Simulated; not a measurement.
# ZrC+ (quartet): PBE, BLYP, r2SCAN, B97M-V, PBE0, B3LYP, wB97M-V, B2PLYP over vertical gaps between states, def2-QZVPP

How well do these functionals follow the top wave-function level for ZrC+ (quartet) over vertical gaps between states?

Method: def2-QZVPP, all electrons in the functionals, frozen cores in the correlation of double hybrids and RPA; program: unnamed code, Gaussian basis.

The runs, in order: PBE, BLYP, r2SCAN, B97M-V, PBE0, B3LYP, wB97M-V, B2PLYP, at charge 1, quartet; charge 1, doublet; charge 1, sextet.

## Step 1: The system

The geometry is a PBE0/def2-TZVP stationary point (not a proven minimum). No spin-orbit coupling is included. Elements past krypton take def2 core potentials.

2 atoms, charge 1, spin multiplicity 4.

Atoms are counted from 1 here; the program's logs count them from 0.

Bond lengths: Zr1–C2 1.897 Å.

No dispersion term is added; B97M-V, wB97M-V hold VV10 nonlocal correlation. B3LYP takes the VWN-RPA correlation.

The geometry shown and the zero of energy belong to the point charge 1, quartet. The yardstick, UCCSD(T), and other wave-function levels (R restricted, U unrestricted, valence and pair active spaces) come from earlier runs.

## Step 2: PBE, charge 1, quartet

Input file in.yaml:

```yaml
crystal:
  periodic: [false, false, false]
  atoms:
    - {symbol: Zr, position_ang: [0.000000, 0.000000, 0.000000]}
    - {symbol: C, position_ang: [0.000000, 0.000000, 1.897000]}
basis:
  gaussian: {orbitals: "def2-QZVPP.json"}
total_charge: 1
magnetization: {spin_polarized: true, initial_magnetization: 3}
hamiltonian: {xc: {name: PBE}}
output: {orbitals: {seedname: orbitals}}
```

The run is started by

```
$ dft run in.yaml --threads 2 --pin off --events-out ev --progress --plain --max-ram 24576MiB --backend cuda --devices 0, --max-vram 18GiB
```

Standard output:

```text
Functional definition: PBE
  name "PBE"
  cite "Perdew, Burke & Ernzerhof, Phys. Rev. Lett. 77, 3865 (1996) doi:10.1103/PhysRevLett.77.3865"
  parent pbe
  parameter kappa = 0.804
  parameter beta = 0.06672455060314922
  exchange = pbe_x(kappa = kappa, mu = beta*pi^2/3)
  correlation = pbe_c(beta = beta)
537 factors; their error is unknown
mean field evaluation 1: about -2284.6827 eV, gradient 5.8e1 eV
mean field evaluation 2: about -2151.3050 eV, gradient 1.1e2 eV
mean field evaluation 4: about -2296.2980 eV, gradient 3.5e1 eV
mean field evaluation 8: about -2302.8032 eV, gradient 1.6e-1 eV
mean field evaluation 16: about -2302.8014 eV, gradient 9.0e-5 eV
mean field evaluation 32: about -2302.6592 eV, gradient 8.2e-4 eV
mean field evaluation 64: about -2302.1602 eV, gradient 4.0e-2 eV
mean field evaluation 96: about -2299.3704 eV, gradient 1.4e1 eV
mean field evaluation 128: about -2302.6591 eV, gradient 8.0e-2 eV
mean field -2302.80141728 eV, -84.6263911900 hartree, gradient 5.1e-6 eV, S^2 3.755353; 13 other end points of the search recorded, 0 dependent functions left out
reference -2302.80146217 eV, -84.6263928399 hartree; 10, 7 occupied and 128, 131 virtual orbitals, 537 factors
Total energy: -2302.80146217 eV, -84.6263928399 hartree
```

Run time: 6.5 s. Hardware: 1 × H100 (card shared with other runs) with 2 threads of AMD EPYC 7R13, shared host; peak host memory 0.8 GiB.

From the report: ⟨S²⟩ of the determinant 3.755 (pure quartet: 3.75).

## Step 3: PBE, charge 1, doublet

in.yaml, as its differences from that of step 2:

```diff
@@ -8,3 +8,3 @@
 total_charge: 1
-magnetization: {spin_polarized: true, initial_magnetization: 3}
+magnetization: {spin_polarized: true, initial_magnetization: 1}
 hamiltonian: {xc: {name: PBE}}
```

Launched as before.

Standard output, cut to the lines that bear on the results:

```text
Functional definition: PBE
  name "PBE"
  cite "Perdew, Burke & Ernzerhof, Phys. Rev. Lett. 77, 3865 (1996) doi:10.1103/PhysRevLett.77.3865"
  parent pbe
[...]
537 factors; their error is unknown
[...]
mean field -2303.55125701 eV, -84.6539472921 hartree, gradient 1.2e-5 eV, S^2 0.760733; 11 other end points of the search recorded, 0 dependent functions left out
reference -2303.55129647 eV, -84.6539487421 hartree; 9, 8 occupied and 129, 130 virtual orbitals, 537 factors
Total energy: -2303.55129647 eV, -84.6539487421 hartree
```

It took 12 s on 1 × H100 (card shared with other runs) with 2 threads of AMD EPYC 7R13, shared host; peak host memory 0.82 GiB.

From the report: ⟨S²⟩ of the determinant 0.761 (pure doublet: 0.75).

From charge 1, quartet: -72.3 kJ/mol.

## Step 4: PBE, charge 1, sextet

in.yaml, as its differences from that of step 3:

```diff
@@ -8,3 +8,3 @@
 total_charge: 1
-magnetization: {spin_polarized: true, initial_magnetization: 1}
+magnetization: {spin_polarized: true, initial_magnetization: 5}
 hamiltonian: {xc: {name: PBE}}
```

The command is unchanged.

Standard output, cut to the lines that bear on the results:

```text
Functional definition: PBE
  name "PBE"
  cite "Perdew, Burke & Ernzerhof, Phys. Rev. Lett. 77, 3865 (1996) doi:10.1103/PhysRevLett.77.3865"
  parent pbe
[...]
537 factors; their error is unknown
[...]
mean field -2301.50809222 eV, -84.5788623709 hartree, gradient 5.7e-6 eV, S^2 8.751615; 8 other end points of the search recorded, 0 dependent functions left out
reference -2301.50814120 eV, -84.5788641707 hartree; 11, 6 occupied and 127, 132 virtual orbitals, 537 factors
Total energy: -2301.50814120 eV, -84.5788641707 hartree
```

Wall time 7.5 s (1 × H100 (card shared with other runs) with 2 threads of AMD EPYC 7R13, shared host); peak host memory 0.79 GiB.

From the report: ⟨S²⟩ of the determinant 8.752 (pure sextet: 8.75).

From charge 1, quartet: +124.8 kJ/mol.

## Step 5: BLYP, charge 1, quartet

in.yaml, as its differences from that of step 4:

```diff
@@ -8,4 +8,3 @@
 total_charge: 1
-magnetization: {spin_polarized: true, initial_magnetization: 5}
-hamiltonian: {xc: {name: PBE}}
-output: {orbitals: {seedname: orbitals}}
+magnetization: {spin_polarized: true, initial_magnetization: 3}
+hamiltonian: {xc: {name: BLYP}}
```

The command is unchanged.

Standard output, cut to the lines that bear on the results:

```text
Functional definition: BLYP
  name "BLYP"
  cite "Becke, Phys. Rev. A 38, 3098 (1988) doi:10.1103/PhysRevA.38.3098"
  cite "Lee, Yang & Parr, Phys. Rev. B 37, 785 (1988) doi:10.1103/PhysRevB.37.785"
[...]
537 factors; their error is unknown
[...]
mean field -2302.91459689 eV, -84.6305504642 hartree, gradient 1.6e-5 eV, S^2 3.755436; 13 other end points of the search recorded, 0 dependent functions left out
reference -2302.91486272 eV, -84.6305602333 hartree; 10, 7 occupied and 128, 131 virtual orbitals, 537 factors
Total energy: -2302.91486272 eV, -84.6305602333 hartree
```

Wall time 7.5 s (1 × H100 (card shared with other runs) with 2 threads of AMD EPYC 7R13, shared host); peak host memory 0.8 GiB.

From the report: ⟨S²⟩ of the determinant 3.755 (pure quartet: 3.75).

## Step 6: BLYP, charge 1, doublet

in.yaml, as its differences from that of step 5:

```diff
@@ -8,3 +8,3 @@
 total_charge: 1
-magnetization: {spin_polarized: true, initial_magnetization: 3}
+magnetization: {spin_polarized: true, initial_magnetization: 1}
 hamiltonian: {xc: {name: BLYP}}
```

Launched as before.

Standard output, cut to the lines that bear on the results:

```text
Functional definition: BLYP
  name "BLYP"
  cite "Becke, Phys. Rev. A 38, 3098 (1988) doi:10.1103/PhysRevA.38.3098"
  cite "Lee, Yang & Parr, Phys. Rev. B 37, 785 (1988) doi:10.1103/PhysRevB.37.785"
[...]
537 factors; their error is unknown
[...]
mean field -2303.67725202 eV, -84.6585775233 hartree, gradient 7.3e-6 eV, S^2 0.759505; 8 other end points of the search recorded, 0 dependent functions left out
reference -2303.67753814 eV, -84.6585880381 hartree; 9, 8 occupied and 129, 130 virtual orbitals, 537 factors
Total energy: -2303.67753814 eV, -84.6585880381 hartree
```

Run time: 14 s. Hardware: 1 × H100 (card shared with other runs) with 2 threads of AMD EPYC 7R13, shared host; peak host memory 0.8 GiB.

From the report: ⟨S²⟩ of the determinant 0.760 (pure doublet: 0.75).

From charge 1, quartet: -73.6 kJ/mol.

## Step 7: BLYP, charge 1, sextet

in.yaml, as its differences from that of step 6:

```diff
@@ -8,3 +8,3 @@
 total_charge: 1
-magnetization: {spin_polarized: true, initial_magnetization: 1}
+magnetization: {spin_polarized: true, initial_magnetization: 5}
 hamiltonian: {xc: {name: BLYP}}
```

Same command.

Standard output, cut to the lines that bear on the results:

```text
Functional definition: BLYP
  name "BLYP"
  cite "Becke, Phys. Rev. A 38, 3098 (1988) doi:10.1103/PhysRevA.38.3098"
  cite "Lee, Yang & Parr, Phys. Rev. B 37, 785 (1988) doi:10.1103/PhysRevB.37.785"
[...]
537 factors; their error is unknown
[...]
mean field -2301.54195777 eV, -84.5801069069 hartree, gradient 2.6e-5 eV, S^2 8.751907; 8 other end points of the search recorded, 0 dependent functions left out
reference -2301.54222437 eV, -84.5801167044 hartree; 11, 6 occupied and 127, 132 virtual orbitals, 537 factors
Total energy: -2301.54222437 eV, -84.5801167044 hartree
```

Run time: 6.5 s. Hardware: 1 × H100 (card shared with other runs) with 2 threads of AMD EPYC 7R13, shared host; peak host memory 0.79 GiB.

From the report: ⟨S²⟩ of the determinant 8.752 (pure sextet: 8.75).

From charge 1, quartet: +132.4 kJ/mol.

## Step 8: r2SCAN, charge 1, quartet

in.yaml, as its differences from that of step 7:

```diff
@@ -8,3 +8,3 @@
 total_charge: 1
-magnetization: {spin_polarized: true, initial_magnetization: 5}
-hamiltonian: {xc: {name: BLYP}}
+magnetization: {spin_polarized: true, initial_magnetization: 3}
+hamiltonian: {xc: {name: r2SCAN}}
```

Same command.

Standard output, cut to the lines that bear on the results:

```text
Functional definition: r2SCAN
  name "r2SCAN"
  cite "Furness, Kaplan, Ning, Perdew & Sun, J. Phys. Chem. Lett. 11, 8208 (2020) doi:10.1021/acs.jpclett.0c02405"
  cite "Furness, Kaplan, Ning, Perdew & Sun, J. Phys. Chem. Lett. 11, 9248 (2020) doi:10.1021/acs.jpclett.0c03077"
  parent r2scan
[...]
537 factors; their error is unknown
[...]
mean field -2303.87023101 eV, -84.6656693702 hartree, gradient 4.8e-6 eV, S^2 3.764621; 10 other end points of the search recorded, 0 dependent functions left out
reference -2303.87024880 eV, -84.6656700240 hartree; 10, 7 occupied and 128, 131 virtual orbitals, 537 factors
Total energy: -2303.87024880 eV, -84.6656700240 hartree
```

It took 7.5 s on 1 × H100 (card shared with other runs) with 2 threads of AMD EPYC 7R13, shared host; peak host memory 0.83 GiB.

From the report: ⟨S²⟩ of the determinant 3.765 (pure quartet: 3.75).

## Step 9: r2SCAN, charge 1, doublet

in.yaml, as its differences from that of step 8:

```diff
@@ -8,3 +8,3 @@
 total_charge: 1
-magnetization: {spin_polarized: true, initial_magnetization: 3}
+magnetization: {spin_polarized: true, initial_magnetization: 1}
 hamiltonian: {xc: {name: r2SCAN}}
```

Launched as before.

Standard output, cut to the lines that bear on the results:

```text
Functional definition: r2SCAN
  name "r2SCAN"
  cite "Furness, Kaplan, Ning, Perdew & Sun, J. Phys. Chem. Lett. 11, 8208 (2020) doi:10.1021/acs.jpclett.0c02405"
  cite "Furness, Kaplan, Ning, Perdew & Sun, J. Phys. Chem. Lett. 11, 9248 (2020) doi:10.1021/acs.jpclett.0c03077"
  parent r2scan
[...]
537 factors; their error is unknown
[...]
mean field -2304.40133210 eV, -84.6851869754 hartree, gradient 1.3e-5 eV, S^2 0.797546; 9 other end points of the search recorded, 0 dependent functions left out
reference -2304.40134823 eV, -84.6851875681 hartree; 9, 8 occupied and 129, 130 virtual orbitals, 537 factors
Total energy: -2304.40134823 eV, -84.6851875681 hartree
```

Wall time 8 s (1 × H100 (card shared with other runs) with 2 threads of AMD EPYC 7R13, shared host); peak host memory 0.84 GiB.

From the report: ⟨S²⟩ of the determinant 0.798 (pure doublet: 0.75).

From charge 1, quartet: -51.2 kJ/mol.

## Step 10: r2SCAN, charge 1, sextet

in.yaml, as its differences from that of step 9:

```diff
@@ -8,3 +8,3 @@
 total_charge: 1
-magnetization: {spin_polarized: true, initial_magnetization: 1}
+magnetization: {spin_polarized: true, initial_magnetization: 5}
 hamiltonian: {xc: {name: r2SCAN}}
```

Launched as before.

Standard output, cut to the lines that bear on the results:

```text
Functional definition: r2SCAN
  name "r2SCAN"
  cite "Furness, Kaplan, Ning, Perdew & Sun, J. Phys. Chem. Lett. 11, 8208 (2020) doi:10.1021/acs.jpclett.0c02405"
  cite "Furness, Kaplan, Ning, Perdew & Sun, J. Phys. Chem. Lett. 11, 9248 (2020) doi:10.1021/acs.jpclett.0c03077"
  parent r2scan
[...]
537 factors; their error is unknown
[...]
mean field -2302.90620171 eV, -84.6302419468 hartree, gradient 3.3e-6 eV, S^2 8.753290; 4 other end points of the search recorded, 0 dependent functions left out
reference -2302.90622040 eV, -84.6302426336 hartree; 11, 6 occupied and 127, 132 virtual orbitals, 537 factors
Total energy: -2302.90622040 eV, -84.6302426336 hartree
```

It took 8.5 s on 1 × H100 (card shared with other runs) with 2 threads of AMD EPYC 7R13, shared host; peak host memory 0.84 GiB.

From the report: ⟨S²⟩ of the determinant 8.753 (pure sextet: 8.75).

From charge 1, quartet: +93.0 kJ/mol.

## Step 11: B97M-V, charge 1, quartet

in.yaml, as its differences from that of step 10:

```diff
@@ -8,3 +8,3 @@
 total_charge: 1
-magnetization: {spin_polarized: true, initial_magnetization: 5}
-hamiltonian: {xc: {name: r2SCAN}}
+magnetization: {spin_polarized: true, initial_magnetization: 3}
+hamiltonian: {xc: {name: B97M-V}}
```

The command is unchanged.

Standard output, cut to the lines that bear on the results:

```text
Functional definition: B97M-V
  name "B97M-V"
  cite "Mardirossian & Head-Gordon, J. Chem. Phys. 142, 074111 (2015) doi:10.1063/1.4907719"
  cite "Becke, J. Chem. Phys. 107, 8554 (1997) doi:10.1063/1.475007"
  cite "Vydrov & Van Voorhis, J. Chem. Phys. 133, 244103 (2010) doi:10.1063/1.3521275"
  # Of w^i u^j: cxij and so on, Table III.
[...]
  gx(w, u) = cx00 + cx01*u + cx02*u^2 + (cx10 + cx11*u)*w
  gss(w, u) = css00 + css02*u^2 + css10*w + (css32*w^3 + css42*w^4)*u^2
  gos(w, u) = cos00 + cos01*u + cos03*u^3 + cos10*w + cos32*w^3*u^2
[...]
      + integral(e_c_pw_mod_opposite_spin*gos(b97_w_opposite, b97_u_opposite)) + vv10(b, c)
537 factors; their error is unknown
[...]
mean field -2304.09826131 eV, -84.6740493294 hartree, gradient 5.3e-6 eV, S^2 3.760947; 13 other end points of the search recorded, 0 dependent functions left out
reference -2304.09832386 eV, -84.6740516280 hartree; 10, 7 occupied and 128, 131 virtual orbitals, 537 factors
Total energy: -2304.09832386 eV, -84.6740516280 hartree
```

It took 23 s on 1 × H100 (card shared with other runs) with 2 threads of AMD EPYC 7R13, shared host; peak host memory 0.91 GiB.

From the report: ⟨S²⟩ of the determinant 3.761 (pure quartet: 3.75).

## Step 12: B97M-V, charge 1, doublet

in.yaml, as its differences from that of step 11:

```diff
@@ -8,3 +8,3 @@
 total_charge: 1
-magnetization: {spin_polarized: true, initial_magnetization: 3}
+magnetization: {spin_polarized: true, initial_magnetization: 1}
 hamiltonian: {xc: {name: B97M-V}}
```

Launched as before.

Standard output, cut to the lines that bear on the results:

```text
Functional definition: B97M-V
  name "B97M-V"
  cite "Mardirossian & Head-Gordon, J. Chem. Phys. 142, 074111 (2015) doi:10.1063/1.4907719"
  cite "Becke, J. Chem. Phys. 107, 8554 (1997) doi:10.1063/1.475007"
  cite "Vydrov & Van Voorhis, J. Chem. Phys. 133, 244103 (2010) doi:10.1063/1.3521275"
  # Of w^i u^j: cxij and so on, Table III.
[...]
  gx(w, u) = cx00 + cx01*u + cx02*u^2 + (cx10 + cx11*u)*w
  gss(w, u) = css00 + css02*u^2 + css10*w + (css32*w^3 + css42*w^4)*u^2
  gos(w, u) = cos00 + cos01*u + cos03*u^3 + cos10*w + cos32*w^3*u^2
[...]
      + integral(e_c_pw_mod_opposite_spin*gos(b97_w_opposite, b97_u_opposite)) + vv10(b, c)
537 factors; their error is unknown
[...]
mean field -2304.65899345 eV, -84.6946558552 hartree, gradient 1.5e-5 eV, S^2 0.791544; 13 other end points of the search recorded, 0 dependent functions left out
reference -2304.65905111 eV, -84.6946579743 hartree; 9, 8 occupied and 129, 130 virtual orbitals, 537 factors
Total energy: -2304.65905111 eV, -84.6946579743 hartree
```

Wall time 13 s (1 × H100 (card shared with other runs) with 2 threads of AMD EPYC 7R13, shared host); peak host memory 0.91 GiB.

From the report: ⟨S²⟩ of the determinant 0.792 (pure doublet: 0.75).

From charge 1, quartet: -54.1 kJ/mol.

## Step 13: B97M-V, charge 1, sextet

in.yaml, as its differences from that of step 12:

```diff
@@ -8,3 +8,3 @@
 total_charge: 1
-magnetization: {spin_polarized: true, initial_magnetization: 1}
+magnetization: {spin_polarized: true, initial_magnetization: 5}
 hamiltonian: {xc: {name: B97M-V}}
```

Same command.

Standard output, cut to the lines that bear on the results:

```text
Functional definition: B97M-V
  name "B97M-V"
  cite "Mardirossian & Head-Gordon, J. Chem. Phys. 142, 074111 (2015) doi:10.1063/1.4907719"
  cite "Becke, J. Chem. Phys. 107, 8554 (1997) doi:10.1063/1.475007"
  cite "Vydrov & Van Voorhis, J. Chem. Phys. 133, 244103 (2010) doi:10.1063/1.3521275"
  # Of w^i u^j: cxij and so on, Table III.
[...]
  gx(w, u) = cx00 + cx01*u + cx02*u^2 + (cx10 + cx11*u)*w
  gss(w, u) = css00 + css02*u^2 + css10*w + (css32*w^3 + css42*w^4)*u^2
  gos(w, u) = cos00 + cos01*u + cos03*u^3 + cos10*w + cos32*w^3*u^2
[...]
      + integral(e_c_pw_mod_opposite_spin*gos(b97_w_opposite, b97_u_opposite)) + vv10(b, c)
537 factors; their error is unknown
[...]
mean field -2303.20029341 eV, -84.6410496177 hartree, gradient 1.5e-5 eV, S^2 8.754006; 3 other end points of the search recorded, 0 dependent functions left out
reference -2303.20036279 eV, -84.6410521672 hartree; 11, 6 occupied and 127, 132 virtual orbitals, 537 factors
Total energy: -2303.20036279 eV, -84.6410521672 hartree
```

It took 12 s on 1 × H100 (card shared with other runs) with 2 threads of AMD EPYC 7R13, shared host; peak host memory 0.9 GiB.

From the report: ⟨S²⟩ of the determinant 8.754 (pure sextet: 8.75).

From charge 1, quartet: +86.6 kJ/mol.

## Step 14: PBE0, charge 1, quartet

in.yaml, as its differences from that of step 13:

```diff
@@ -8,3 +8,4 @@
 total_charge: 1
-magnetization: {spin_polarized: true, initial_magnetization: 5}
-hamiltonian: {xc: {name: B97M-V}}
+magnetization: {spin_polarized: true, initial_magnetization: 3}
+hamiltonian: {xc: {name: PBE0}}
+output: {orbitals: {seedname: orbitals}}
```

Same command.

Standard output:

```text
Functional definition: PBE0
  name "PBE0"
  cite "Adamo & Barone, J. Chem. Phys. 110, 6158 (1999) doi:10.1063/1.478522"
  cite "Perdew, Burke & Ernzerhof, Phys. Rev. Lett. 77, 3865 (1996) doi:10.1103/PhysRevLett.77.3865"
  parent pbe
  parameter a = 0.25
  parameter kappa = 0.804
  parameter beta = 0.06672455060314922
  exchange = (1 - a)*pbe_x(kappa = kappa, mu = beta*pi^2/3) + a*exact_x
  correlation = pbe_c(beta = beta)
601 factors; their error is unknown
mean field evaluation 1: about -2285.9361 eV, gradient 5.3e1 eV
mean field evaluation 2: about -2181.7625 eV, gradient 1.2e2 eV
mean field evaluation 4: about -2301.3563 eV, gradient 9.4e0 eV
mean field evaluation 8: about -2302.0540 eV, gradient 1.2e0 eV
mean field evaluation 16: about -2302.1771 eV, gradient 1.2e-1 eV
mean field evaluation 32: about -2302.1774 eV, gradient 9.3e-5 eV
mean field -2302.17738080 eV, -84.6034582724 hartree, gradient 1.4e-5 eV, S^2 3.759582; 4 other end points of the search recorded, 0 dependent functions left out
reference -2302.17741343 eV, -84.6034594718 hartree; 10, 7 occupied and 128, 131 virtual orbitals, 601 factors
Total energy: -2302.17741343 eV, -84.6034594718 hartree
```

Wall time 6 s (1 × H100 (card shared with other runs) with 2 threads of AMD EPYC 7R13, shared host); peak host memory 0.82 GiB.

From the report: ⟨S²⟩ of the determinant 3.760 (pure quartet: 3.75).

## Step 15: PBE0, charge 1, doublet

in.yaml, as its differences from that of step 14:

```diff
@@ -8,3 +8,3 @@
 total_charge: 1
-magnetization: {spin_polarized: true, initial_magnetization: 3}
+magnetization: {spin_polarized: true, initial_magnetization: 1}
 hamiltonian: {xc: {name: PBE0}}
```

The command is unchanged.

Standard output:

```text
Functional definition: PBE0
  name "PBE0"
  cite "Adamo & Barone, J. Chem. Phys. 110, 6158 (1999) doi:10.1063/1.478522"
  cite "Perdew, Burke & Ernzerhof, Phys. Rev. Lett. 77, 3865 (1996) doi:10.1103/PhysRevLett.77.3865"
  parent pbe
  parameter a = 0.25
  parameter kappa = 0.804
  parameter beta = 0.06672455060314922
  exchange = (1 - a)*pbe_x(kappa = kappa, mu = beta*pi^2/3) + a*exact_x
  correlation = pbe_c(beta = beta)
601 factors; their error is unknown
mean field evaluation 1: about -2270.8206 eV, gradient 7.6e1 eV
mean field evaluation 2: about -2120.1123 eV, gradient 1.3e2 eV
mean field evaluation 4: about -2301.8949 eV, gradient 1.4e1 eV
mean field evaluation 8: about -2302.7317 eV, gradient 2.4e-1 eV
mean field evaluation 16: about -2302.7441 eV, gradient 1.1e-3 eV
mean field evaluation 32: about -2302.7132 eV, gradient 1.3e0 eV
mean field -2302.74411512 eV, -84.6242853747 hartree, gradient 8.1e-6 eV, S^2 0.788912; 4 other end points of the search recorded, 0 dependent functions left out
reference -2302.74414499 eV, -84.6242864724 hartree; 9, 8 occupied and 129, 130 virtual orbitals, 601 factors
Total energy: -2302.74414499 eV, -84.6242864724 hartree
```

Run time: 3.4 s. Hardware: 1 × H100 (card shared with other runs) with 2 threads of AMD EPYC 7R13, shared host; peak host memory 0.8 GiB.

From the report: ⟨S²⟩ of the determinant 0.789 (pure doublet: 0.75).

From charge 1, quartet: -54.7 kJ/mol.

(Continued in part 2 of 2.)
